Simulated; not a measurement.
# Si2H3F2 radical: Born-Oppenheimer dynamics

Aim: follow Si2H3F2 radical for 50 steps with a Nosé-Hoover thermostat (1500 K) and see how far bonds stretch and how energy moves between motion and potential.

Computed with an electronic-structure code, Gaussian basis. Level: PBE/6-31G*.

## 1. Structure used throughout

The structure was relaxed beforehand with PBE0-D4 in a triple-zeta def2 set.

SMILES `F[SiH][SiH2]F`, 7 atoms, charge 0, spin multiplicity 2.

Atoms are counted from 1 here; the program's logs count them from 0.

Bond lengths: F1–Si2 1.611 Å, Si2–Si3 2.353 Å, Si2–H5 1.492 Å, Si3–F4 1.605 Å, Si3–H6 1.487 Å, Si3–H7 1.484 Å. Angles: F1–Si2–Si3 108.9°, F1–Si2–H5 107.0°, Si3–Si2–H5 115.3°, Si2–Si3–F4 106.6°, Si2–Si3–H6 114.6°, Si2–Si3–H7 109.6°, F4–Si3–H6 107.4°, F4–Si3–H7 108.8°, H6–Si3–H7 109.6°.

## 2. Dynamics

File in.yaml:

```yaml
crystal:
  periodic: [false, false, false]
  atoms:
    - {symbol: F, position_ang: [-0.102399, 0.895087, -2.234009]}
    - {symbol: Si, position_ang: [0.853242, 0.580119, -0.976403]}
    - {symbol: Si, position_ang: [-0.370199, -0.631459, 0.627407]}
    - {symbol: F, position_ang: [0.694399, -1.186323, 1.692174]}
    - {symbol: H, position_ang: [1.400144, 1.887110, -0.507298]}
    - {symbol: H, position_ang: [-1.372756, 0.171173, 1.376970]}
    - {symbol: H, position_ang: [-1.041130, -1.783708, -0.024542]}
basis:
  gaussian: {orbitals: "6-31G*"}
magnetization: {spin_polarized: true, initial_magnetization: 1}
hamiltonian: {xc: {name: PBE}}
md: {timestep: 1 fs, n_steps: 50, ensemble: nvt_nose_hoover, temperature: 1500, initial_velocities: maxwell_boltzmann, seed: 307}
```

On the command line:

```bash
> dft run in.yaml --threads 4 --pin off --events-out ev --progress --plain --max-ram 10444MiB
```

What it wrote (excerpt; [...] marks lines left out):

```text
Functional definition: PBE
  name "PBE"
  cite "Perdew, Burke & Ernzerhof, Phys. Rev. Lett. 77, 3865 (1996) doi:10.1103/PhysRevLett.77.3865"
  parent pbe
[...]
796 factors; their error is unknown
[...]
mean field -21224.51274133 eV, -779.9864567523 hartree, gradient 2.0e-5 eV, S^2 0.751803; 0 other end points of the search recorded, 0 dependent functions left out
[...]
reference -21224.51278041 eV, -779.9864581886 hartree; 25, 24 occupied and 49, 50 virtual orbitals, 796 factors
md step     0: t =     0.00 fs  T =  1500.0 K  F+E_penalty+E_count = -21224.51274133 eV  E_kin = 0.969450 eV  conserved = -21223.54329133 eV  (28 SCF iters)
[...]
md step    12: t =    12.00 fs  T =   530.2 K  F+E_penalty+E_count = -21223.87646931 eV  E_kin = 0.342675 eV  conserved = -21223.53553661 eV  (31 SCF iters)
[...]
md step    24: t =    24.00 fs  T =   926.1 K  F+E_penalty+E_count = -21224.12563621 eV  E_kin = 0.598555 eV  conserved = -21223.53885126 eV  (30 SCF iters)
[...]
md step    36: t =    36.00 fs  T =   653.3 K  F+E_penalty+E_count = -21223.93304417 eV  E_kin = 0.422200 eV  conserved = -21223.53703720 eV  (30 SCF iters)
[...]
md step    48: t =    48.00 fs  T =  1116.5 K  F+E_penalty+E_count = -21224.20838151 eV  E_kin = 0.721585 eV  conserved = -21223.54104622 eV  (30 SCF iters)
[...]
md step    49: t =    49.00 fs  T =  1048.6 K  F+E_penalty+E_count = -21224.16006699 eV  E_kin = 0.677732 eV  conserved = -21223.53971601 eV  (30 SCF iters)
[...]
md step    50: t =    50.00 fs  T =   943.9 K  F+E_penalty+E_count = -21224.08665749 eV  E_kin = 0.610072 eV  conserved = -21223.53689799 eV  (30 SCF iters)
Total energy: -21224.08669676 eV, -779.9707999031 hartree
Atom 0 at    -0.233404     1.045027    -2.123706 Å, force    -1.519748     0.671003    -1.298959 eV/Å
Atom 1 at     0.904682     0.548045    -1.150126 Å, force     1.955052    -0.096612     1.853225 eV/Å
Atom 2 at    -0.236583    -0.684315     0.550056 Å, force     1.475990    -1.924154     1.230422 eV/Å
Atom 3 at     0.520184    -1.176610     1.969805 Å, force     0.086214     1.006717    -0.948439 eV/Å
Atom 4 at     1.681933     1.802139    -0.598978 Å, force    -0.433126    -0.679333    -0.295917 eV/Å
Atom 5 at    -1.462134    -0.113833     0.982814 Å, force    -1.454326     1.160905     0.323501 eV/Å
Atom 6 at    -0.636913    -2.056486     0.145117 Å, force    -0.110056    -0.138526    -0.863834 eV/Å
Dipole moment:     0.052387     0.150320    -0.215690 e Å
```

Wall time 17 s (4 threads of AMD EPYC 9R45, shared host).

## 3. The trajectory

Every 4 steps, with energies from the start:

```tsv
time (fs)	T (K)	potential (meV)	conserved (meV)	Si3–H6 (Å)
0.0	1500	0.0	0.00	1.487
4.0	1028	312.2	6.81	1.417
8.0	763	482.3	5.18	1.581
12.0	530	636.3	7.75	1.643
16.0	911	386.4	2.16	1.504
20.0	885	411.0	6.25	1.419
24.0	926	387.1	4.44	1.564
28.0	720	526.5	6.04	1.619
32.0	698	542.9	3.45	1.475
36.0	653	579.7	6.25	1.421
40.0	839	466.0	5.57	1.591
44.0	970	390.9	5.85	1.636
48.0	1116	304.4	2.25	1.484
```

Positions (Å) and forces (eV/Å) at 50.0 fs:

```xyz
7

F    -0.233    1.045   -2.124   -1.520    0.671   -1.299
Si    0.905    0.548   -1.150    1.955   -0.097    1.853
Si   -0.237   -0.684    0.550    1.476   -1.924    1.230
F     0.520   -1.177    1.970    0.086    1.007   -0.948
H     1.682    1.802   -0.599   -0.433   -0.679   -0.296
H    -1.462   -0.114    0.983   -1.454    1.161    0.324
H    -0.637   -2.056    0.145   -0.110   -0.139   -0.864
```

## 4. Results

| quantity | value |
| --- | --- |
| length | 50 steps of 1.0 fs |
| temperature, first and last frame | 1500, 944 K |
| temperature, second half | mean 834 K, from 616 to 1117 K |
| swing of the potential | 636 meV |
| largest change of the conserved energy | 7.75 meV |
| range of Si3–H6 | 1.404 to 1.648 Å |

In words: From 1500 K at the start the temperature swings between 530 and 1500 K: with 7 atoms it has no steady value yet; starting near a minimum, about half of the kinetic energy flows into the potential. The conserved energy moves by 7.75 meV, 1.2 % of the potential's swing, so the step is short enough for this stretch. Si3–H6 swings most, by 0.24 Å; no bond breaks. A run of 50 fs gives no averages.
